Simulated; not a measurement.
# NaNiO2 (C2/m): seeking the equilibrium cell, part 2 of 3

Where does the pressure of NaNiO2 (C2/m) vanish?

DFT r²SCAN, scalar-relativistic, plane waves, PAW. The steps go on from the part before.

## Step 3: Another level, run 2

The input, input.yaml:

```yaml
crystal:
  lattice:
    - [2.737616355, -1.4289767395, -0.0082193907]
    - [2.737616355, 1.4289767395, -0.0082193907]
    - [-2.0271507395, 0.0, 5.2397763467]
  atoms:
    - { symbol: Na, position: [0.5, 0.5, 0.5] }
    - { symbol: Ni, position: [0.0, 0.0, 0.0], spin: 3.0 }
    - { symbol: O, position: [0.289609396, 0.289609396, 0.80503813] }
    - { symbol: O, position: [0.710390604, 0.710390604, 0.19496187] }
basis:
  ecutwfc: 500
  ecutrho_ratio: 4
kpoints:
  mp_grid: { grid: [14, 14, 8] }
hamiltonian:
  xc: r2scan
scf:
  occupations: { method: gaussian, width: 0.05 }
output:
  forces: true
  stress: true
  eigenvalues: true
  populations: true
magnetization:
  spin_polarized: true
relax:
  f_tol: 0.02
  max_steps: 40
  cell: { stress_tol: 0.2, fix: [volume] }
```

On the command line:

```console
$ dft run input.yaml --threads 8 --pin off --max-ram 22528MiB --backend cpu --events-out ev --progress --plain --runs-dir out
```

Standard output:

```text
Warning: where an SCF of this run starts from atoms to list the orders of its open shells, Ni (site 1, from 0) starts with 2.00 μB on its 3d shell, in the place of the 3.00 μB that the deck gives it: its open shells can hold no more by Hund's first rule. To start from spheres of the given moment, type scf.initial_density.shell_occupations: []
Warning: RAYON_NUM_THREADS=8 ignored (pool sized by the plan → 8); use --threads N
Engine: dft, x86_64-unknown-linux-gnu
Pseudopotentials: kind: paw
Pseudopotential: Na, paw, valence charge 9, recommended cutoff 500 eV (meta_gga), Na.paw
Pseudopotential: Ni, paw, valence charge 18, recommended cutoff 500 eV (meta_gga), Ni.paw
Pseudopotential: O, paw, valence charge 6, recommended cutoff 500 eV (meta_gga), O.paw
Functional definition: r2SCAN
  parameter k0 = 0.174
  parameter k1 = 0.065
  parameter a1 = 4.9479
  exchange = r2scan_x(k0 = k0, k1 = k1, a1 = a1)
  correlation = r2scan_c
Crystal: 4 atoms, lattice volume = 40.948 Å³
Basis set: ecut = 500 eV, 1049 PW (Γ), exchange–correlation on 96×96×180 points (64 copies of the dense FFT grid, shifted against one another)
Bands: 26, of which v1, the nominal top of the filled ones, is band 20 counted from 1 (19 counted from 0)
Symmetry: 4 space group operations
Space group: C2/m (ITA 12), of the structure as read, at distance tolerance 3.4e-5 Å
Magnetic group: BNS 12.58 (UNI 65), of the structure as read, at distance tolerance 3.4e-5 Å
k-points: 429 of 1568
Non-local potential: Na, projectors of the file, l = 0: 3, l = 1: 2, l = 2: 1
Non-local potential: Ni, projectors of the file, l = 0: 3, l = 1: 2, l = 2: 3, l = 3: 1
Non-local potential: O, projectors of the file, l = 0: 2, l = 1: 2, l = 2: 1
PAW form: soft (Blöchl's): semilocal exchange-correlation on the pseudo side does not see the compensation charge
PAW frozen core: Na, regenerated for the run's functional (the file was generated under x = pbe(κ = 0.804, μ = 0.2195149727645171), c = pbe(β = 0.06672455060314922))
PAW frozen core: Ni, regenerated for the run's functional (the file was generated under x = pbe(κ = 0.804, μ = 0.2195149727645171), c = pbe(β = 0.06672455060314922))
PAW frozen core: O, regenerated for the run's functional (the file was generated under x = pbe(κ = 0.804, μ = 0.2195149727645171), c = pbe(β = 0.06672455060314922))
PAW one-centre angular grid: Na, 302 points (default); XC on 339 of its mesh's 2595 points in the sphere
PAW one-centre angular grid: Ni, 590 points (default); XC on 160 Gauss nodes
PAW one-centre angular grid: O, 302 points (default); XC on 160 Gauss nodes
Initial density: superposition of atomic densities (chi_scale 0.1, normalization cell, long waves kept (reshape's long-wave potential 0.11 eV rms))
Starting moments: Σ|m| = 3 μB on 1 of 4 sites
Initial wavefunctions: pseudopotential atomic-orbital guess
Functional: x = r2scan, c = r2scan; τ floored in thin density (d = 2e-4 eV/Å³)
SCF iter   1: F=—  HF=-8470.219504 eV  |F-HF|=—  |Δ(HF+E_count)|=         —  Δρ=1.07e-1 (↑5.30e-2 ↓1.07e-1)  dr2=5.31e0  dr2_τ=1.82e-2  dr2_m=6.12e-1  M=1.560 μB ∫|m|=1.599 μB  β_m=1.00  ethr=3.10e-3  ⟨swp⟩=5.2  Hψ=87670  notcnv=0
Mixer restart at iter 1: flushing history
preconditioner: auto → Kerker (q_TF=auto, 2.706 Å⁻¹)  [metal: Δε(μ)=0.001 eV  Ē_g=18.962 eV  σ=0.050 eV  W_gap=0.01  n_scr=16 (ndim 8)  ℏωp=31.2 eV  f_vac=0.000  D(μ)=4.10/eV (n_scr^D=50)]
spin=Collinear: Kerker preconditioning applied to the charge; magnetization (m = ρ↑ − ρ↓) channel mixes plain (no charge-response kernel on spin).
SCF iter   2: F=—  HF=-8470.461681 eV  |F-HF|=—  |Δ(HF+E_count)|=   2.42e-1  Δρ=4.05e-2 (↑3.75e-2 ↓4.05e-2)  dr2=1.37e0  dr2_τ=2.15e-2  dr2_m=2.12e-2  M=1.447 μB ∫|m|=1.577 μB  β_m=1.00  ethr=3.10e-3  ⟨swp⟩=2.8  Hψ=51258  notcnv=0  defer=1512  κ⁻¹=1.0e0(r=1)
SCF iter   3: F=—  HF=-8470.827863 eV  |F-HF|=—  |Δ(HF+E_count)|=   3.66e-1  Δρ=3.28e-2 (↑2.84e-2 ↓3.28e-2)  dr2=6.57e-1  dr2_τ=8.51e-3  dr2_m=8.57e-2  M=1.132 μB ∫|m|=1.396 μB  β_m=1.00  ethr=3.10e-3  ⟨swp⟩=2.0  Hψ=30655  notcnv=0  defer=1521  κ⁻¹=7.7e-2(r=2)
SCF iter   4: F=—  HF=-8471.095568 eV  |F-HF|=—  |Δ(HF+E_count)|=   2.68e-1  Δρ=1.65e-2 (↑1.65e-2 ↓1.50e-2)  dr2=2.80e-1  dr2_τ=2.78e-3  dr2_m=2.40e-3  M=1.000 μB ∫|m|=1.281 μB  β_m=0.65  ethr=1.68e-3  ⟨swp⟩=2.5  Hψ=34436  notcnv=0  defer=1508  κ⁻¹=3.5e-2(r=3)
SCF iter   5: F=—  HF=-8471.332891 eV  |F-HF|=—  |Δ(HF+E_count)|=         —  Δρ=1.54e-2 (↑1.20e-2 ↓1.54e-2)  dr2=9.50e-2  dr2_τ=1.80e-3  dr2_m=5.09e-2  M=1.000 μB ∫|m|=1.186 μB  β_m=0.64  ethr=7.19e-4  ⟨swp⟩=2.4  Hψ=47435  notcnv=0  defer=1619
Mixer restart at iter 5: flushing history
SCF iter   6: F=—  HF=-8471.418941 eV  |F-HF|=—  |Δ(HF+E_count)|=   8.60e-2  Δρ=6.81e-3 (↑6.25e-3 ↓6.81e-3)  dr2=5.97e-2  dr2_τ=4.69e-4  dr2_m=6.82e-3  M=1.000 μB ∫|m|=1.165 μB  β_m=1.00  ethr=2.44e-4  ⟨swp⟩=2.0  Hψ=35283  notcnv=0  defer=1631  κ⁻¹=1.0e0(r=1)
SCF iter   7: F=—  HF=-8471.443045 eV  |F-HF|=—  |Δ(HF+E_count)|=   2.41e-2  Δρ=3.31e-3 (↑3.31e-3 ↓2.90e-3)  dr2=3.40e-2  dr2_τ=1.09e-4  dr2_m=3.89e-4  M=1.000 μB ∫|m|=1.142 μB  β_m=1.00  ethr=1.53e-4  ⟨swp⟩=2.0  Hψ=26917  notcnv=0  defer=1625  κ⁻¹=4.8e-2(r=2)
SCF iter   8: F=—  HF=-8471.446400 eV  |F-HF|=—  |Δ(HF+E_count)|=   3.35e-3  Δρ=1.84e-3 (↑1.84e-3 ↓1.41e-3)  dr2=1.07e-2  dr2_τ=3.38e-5  dr2_m=1.14e-4  M=1.000 μB ∫|m|=1.117 μB  β_m=1.00  ethr=8.72e-5  ⟨swp⟩=2.4  Hψ=34428  notcnv=0  defer=1616  κ⁻¹=1.4e-2(r=3)
SCF iter   9: F=—  HF=-8471.446473 eV  |F-HF|=—  |Δ(HF+E_count)|=   7.33e-5  Δρ=1.55e-3 (↑1.55e-3 ↓1.54e-3)  dr2=4.20e-3  dr2_τ=2.11e-5  dr2_m=8.24e-6  M=1.000 μB ∫|m|=1.106 μB  β_m=1.00  ethr=2.74e-5  ⟨swp⟩=2.8  Hψ=40322  notcnv=0  defer=1594  κ⁻¹=6.3e-3(r=4)
SCF iter  10: F=—  HF=-8471.446569 eV  |F-HF|=—  |Δ(HF+E_count)|=   9.57e-5  Δρ=9.35e-4 (↑9.35e-4 ↓8.46e-4)  dr2=9.41e-4  dr2_τ=9.52e-6  dr2_m=1.28e-5  M=1.000 μB ∫|m|=1.103 μB  β_m=1.00  ethr=1.08e-5  ⟨swp⟩=2.0  Hψ=35793  notcnv=0  defer=1597  κ⁻¹=1.9e-3(r=5)
SCF iter  11: F=—  HF=-8471.446636 eV  |F-HF|=—  |Δ(HF+E_count)|=   6.72e-5  Δρ=4.88e-4 (↑3.84e-4 ↓4.88e-4)  dr2=1.59e-4  dr2_τ=3.27e-6  dr2_m=9.96e-6  M=1.000 μB ∫|m|=1.104 μB  β_m=1.00  ethr=2.41e-6  ⟨swp⟩=2.4  Hψ=39283  notcnv=0  defer=1597  κ⁻¹=5.7e-4(r=6)
SCF iter  12: F=—  HF=-8471.446657 eV  |F-HF|=—  |Δ(HF+E_count)|=   2.07e-5  Δρ=2.75e-4 (↑1.92e-4 ↓2.75e-4)  dr2=4.58e-5  dr2_τ=8.52e-7  dr2_m=3.40e-6  M=1.000 μB ∫|m|=1.104 μB  β_m=1.00  ethr=4.08e-7  ⟨swp⟩=2.0  Hψ=35848  notcnv=0  defer=1595  κ⁻¹=1.2e-4(r=7)
SCF iter  13: F=—  HF=-8471.446761 eV  |F-HF|=—  |Δ(HF+E_count)|=   1.04e-4  Δρ=1.88e-4 (↑1.34e-4 ↓1.88e-4)  dr2=3.04e-5  dr2_τ=2.32e-7  dr2_m=7.05e-7  M=1.000 μB ∫|m|=1.105 μB  β_m=1.00  ethr=1.17e-7  ⟨swp⟩=2.0  Hψ=35478  notcnv=0  defer=1595  κ⁻¹=2.7e-5(r=8)
SCF iter  14: F=—  HF=-8471.446816 eV  |F-HF|=—  |Δ(HF+E_count)|=   5.47e-5  Δρ=9.21e-5 (↑8.89e-5 ↓9.21e-5)  dr2=9.23e-6  dr2_τ=7.09e-8  dr2_m=5.53e-7  M=1.000 μB ∫|m|=1.106 μB  β_m=1.00  ethr=7.79e-8  ⟨swp⟩=2.0  Hψ=34677  notcnv=0  defer=1595  κ⁻¹=2.4e-5(r=8)
SCF iter  15: F=—  HF=-8471.446829 eV  |F-HF|=—  |Δ(HF+E_count)|=   1.33e-5  Δρ=8.65e-5 (↑8.65e-5 ↓8.27e-5)  dr2=4.08e-6  dr2_τ=3.49e-8  dr2_m=5.09e-8  M=1.000 μB ∫|m|=1.107 μB  β_m=1.00  ethr=2.37e-8  ⟨swp⟩=2.1  Hψ=38165  notcnv=0  defer=1595  κ⁻¹=1.7e-5(r=8)
SCF iter  16: F=—  HF=-8471.446836 eV  |F-HF|=—  |Δ(HF+E_count)|=   7.17e-6  Δρ=4.02e-5 (↑3.38e-5 ↓4.02e-5)  dr2=1.56e-6  dr2_τ=1.93e-8  dr2_m=2.41e-8  M=1.000 μB ∫|m|=1.107 μB  β_m=1.00  ethr=1.05e-8  ⟨swp⟩=2.0  Hψ=39079  notcnv=0  defer=1595  κ⁻¹=3.7e-5(r=8)
SCF iter  17: F=—  HF=-8471.446836 eV  |F-HF|=—  |Δ(HF+E_count)|=   4.09e-7  Δρ=2.48e-5 (↑1.48e-5 ↓2.48e-5)  dr2=3.40e-7  dr2_τ=2.51e-9  dr2_m=1.39e-8  M=1.000 μB ∫|m|=1.108 μB  β_m=1.00  ethr=4.00e-9  ⟨swp⟩=2.0  Hψ=36902  notcnv=0  defer=1595  κ⁻¹=1.9e-5(r=8)
SCF iter  18: F=—  HF=-8471.446836 eV  |F-HF|=—  |Δ(HF+E_count)|=   2.41e-8  Δρ=1.06e-5 (↑7.48e-6 ↓1.06e-5)  dr2=5.37e-8  dr2_τ=9.35e-10  dr2_m=2.27e-9  M=1.000 μB ∫|m|=1.107 μB  β_m=1.00  ethr=8.73e-10  ⟨swp⟩=1.0  Hψ=22338  notcnv=0  defer=1595  κ⁻¹=4.6e-6(r=8)
SCF iter  19: F=-8471.446837 eV  HF=-8471.446837 eV  |F-HF|=1.34e-8  |Δ(HF+E_count)|=   1.34e-7  Δρ=4.77e-6 (↑3.57e-6 ↓4.77e-6)  dr2=1.79e-8  dr2_τ=1.27e-10  dr2_m=3.80e-10  M=1.000 μB ∫|m|=1.107 μB  ethr=1.38e-10  ⟨swp⟩=7.9  Hψ=103841  notcnv=0
SCF 1 converged in 19 iterations: F = -8471.446837 eV  dr2 = 1.79e-8
relax step   1: F+E_penalty+E_count = -8471.44683662 eV  Δ(F+E_penalty+E_count) = +0.000e0 eV  max|allowed force component| = 1.027e-1 eV/Å  Δτ_max = 0.0000 Å  P = -5.853 GPa  Ω = 40.948 Å³  fix = [volume]  reactions: volume -5.853 GPa  (19 SCF iters, dr2 threshold 1.00e-7 eV, accepted)
[... 16 lines left out ...]
relax step   2: F+E_penalty+E_count = -8471.45048638 eV  Δ(F+E_penalty+E_count) = -3.650e-3 eV  max|allowed force component| = 8.379e-2 eV/Å  Δτ_max = 0.0022 Å  P = -5.571 GPa  Ω = 40.948 Å³  energy of the carried Pulay correction = -5.844e-18 eV  fix = [volume]  reactions: volume -5.571 GPa  (10 SCF iters, dr2 threshold 4.00e-7 eV, accepted)
[... 12 lines left out ...]
relax step   3: F+E_penalty+E_count = -8471.45104497 eV  Δ(F+E_penalty+E_count) = -5.586e-4 eV  max|allowed force component| = 1.260e-2 eV/Å  Δτ_max = 0.0054 Å  P = -5.306 GPa  Ω = 40.948 Å³  fix = [volume]  reactions: volume -5.306 GPa  (8 SCF iters, dr2 threshold 4.00e-7 eV, accepted)
[... 13 lines left out ...]
relax step   4: F+E_penalty+E_count = -8471.45103388 eV  Δ(F+E_penalty+E_count) = +1.109e-5 eV  max|allowed force component| = 1.264e-2 eV/Å  Δτ_max = 0.0000 Å  P = -5.307 GPa  Ω = 40.948 Å³  fix = [volume]  reactions: volume -5.307 GPa  stress off target by 3.33e-2 GPa on what of the cell is left free  SCF on the basis re-selected at this cell (its energy is not comparable with the rows above)  (9 SCF iters)
basis re-selected at this cell: Δ(F+E_penalty+E_count) = +1.109e-5 eV, ΔP = -0.001 GPa vs the last step (what re-selecting the basis moved, of the pressure what is left beyond the Pulay correction that the steps carried, after the strain that the cell walked since its last selection, with what the two solves' SCF thresholds leave and, on support functions, any second-order correction that the steps lacked; it is no measure of the basis error at this ecutwfc). This SCF's stress stands 3.33e-2 GPa from its target on what of the cell is left free (relax.cell.stress_tol is 2.00e-1 GPa) and its largest allowed force component is 1.26e-2 eV/Å (relax.f_tol is 2.00e-2 eV/Å): within both
SCF converged after 9 iterations
Stability not checked: this state was not tested for a lower state beside it, because the mixer in use, unlike msr1, does not test its closes by its own steps (another_mixer; see scf.mixing.algorithm and scf.lower_state_search)
Magnetization: 1.0000 μB (20.0000 up, 19.0000 down)
Absolute magnetization: 1.1085 μB (∫|ρ↑−ρ↓|, with the PAW one-centre terms)
Spin contamination: 0.0218 ħ² per cell (⟨S²⟩ above its minimum at these occupations)
Per-site moments (μB) at R_I (Å): [(0.001737222393809853, 0.9718880233224968), (0.845279709867781, 0.7862715101456546), (0.05667941926592363, 0.7862715101456546), (0.0566794192659235, 0.7862715101456546)]
Free energy (F): -8471.451034 eV
Harris-Foulkes:  -8471.451034 eV  (|F-HF|=2.20e-10)
Internal energy: -8471.451034 eV  (E = F + TS)
E sigma→0 (E₀):  -8471.451034 eV
Fermi energy:    9.046430 eV
--- Per-component energies (eV) ---
  E_band       = -653.189598
  E_kinetic    = 747.696259
  E_local      = -6372.931172  (includes V_loc(G=0)·N_el)
  E_nonlocal   = 848.159032
  E_hartree    = 2576.791638
  E_xc         = -261.732379
  E_vxc        = -381.830013  (∫ρ·V_xc dr)
  E_paw        = -2225.682709  (= ΣΔE_a)
  E_vpaw       = -674.416772  (= ΣTr[D̂ρ^β])
  E_aug_tail   = 0.002467  (compensation charges beyond the density's cutoff)
  E_vtau       = 26.548981  (kinetic-family band-sum trace: ∫τ·v_τ [+ j·A + Jᵃ·Aᵃ] dr)
  E_ewald      = -3783.363951
  E_core_change = -0.390218  (= ΣΔE_core)
  E_smearing   = -0.000000  (= −TS)
  E_closure    = 0.000000  (closes the sum)
  Σ components = -8471.451034   (vs F -8471.451034, Δ=0.00e0)
--- Forces (eV/Å), atoms counted from 1 ---
  atom   1  Na     0.00000000     0.00000000     0.00000000
  atom   2  Ni     0.00000000     0.00000000     0.00000000
  atom   3  O     -0.00515975     0.00000000     0.01263778
  atom   4  O      0.00515975    -0.00000000    -0.01263778
  max |Σ_I F_I| component: 0.00e0 eV/Å
--- Stress (GPa, compression-positive) ---
       -5.282226       0.000000      -0.022378
        0.000000      -5.307728      -0.000000
       -0.022324      -0.000000      -5.330154
  P = ⅓ Tr σ = -5.3067 GPa (-53.067 kbar)
--- Band table (eV; the first three rows and the last of 858) ---
  k-point 0 ↑: bands = ["-99.6312", "-58.5389", "-58.5343", "-58.4226", "-44.1040", "-14.5825", "-14.4587", "-14.4486", "-11.2280", "-9.6511", "2.4985", "3.4297", "3.5359", "5.8754", "6.3828", "6.8460", "6.9760", "7.1238", "7.1961", "8.8476", "10.2765", "13.0871", "17.0941", "19.1199", "24.7003", "26.4948"]
[... 3 lines left out ...]
--- Relaxed structure (3 steps of the walk, 3 accepted, 1 SCFs on fresh bases) ---
  F+E_penalty+E_count = -8471.45103388 eV   max|allowed force component| = 1.264e-2 eV/Å   (the final SCF, on the basis selected at the relaxed cell)
  cell:  # Å, volume = 40.9483 Å³
    - [2.718849491481207, -1.423540007544145, -0.013344494487593055]
    - [2.718849491481207, 1.423540007544145, -0.013344494487593055]
    - [-2.0228832310678957, -6.929214633259858e-19, 5.299870487160376]
  atoms:
    - { symbol: Na, position: [0.49999999999999994, 0.49999999999999994, 0.5] }
    - { symbol: Ni, position: [-2.8518048270980934e-35, -2.430627147304929e-35, -8.286302576852471e-38] }
    - { symbol: O, position: [0.28969821740308516, 0.28969821740308516, 0.8063868408423857] }
    - { symbol: O, position: [0.7103017825969148, 0.7103017825969148, 0.1936131591576143] }
--- Löwdin populations: 4 sites ---
  site symbol       q [e]    m [muB]
     0     Na      8.2526     0.0036
     1     Ni     16.7329     0.8448
     2      O      6.9298     0.0757
     3      O      6.9298     0.0757
  spilling = 0.003970 (of n_electrons = 39.000000)
```

Wall time 23 s (8 threads of AMD EPYC 9R45 (Zen 5), shared host); peak memory 1.3 GiB.

How the relaxation went:

| step | energy from step 1 (meV/atom) | largest force component (eV/Å) | pressure (GPa) | volume (Å³/atom) |
| --- | --- | --- | --- | --- |
| 1 | 0.0 | 0.103 | -5.85 | 10.237 |
| 2 | -0.9 | 0.084 | -5.57 | 10.237 |
| 3 | -1.1 | 0.013 | -5.31 | 10.237 |
| 4 | -1.0 | 0.013 | -5.31 | 10.237 |

Step 1 is the start. Step 4 repeats the geometry before it on a plane-wave basis chosen anew for the final cell, which leaves the energy as it was. The run keeps the 4 symmetry operations that it found, so it can't reach a distortion that breaks them.

In short: volume 10.237 Å³/atom, pressure -5.31 GPa, mesh gap 0.29 eV, moments in the atoms' spheres Ni 0.85; O 0.06 μB.

(Part 2 of 3 ends here.)
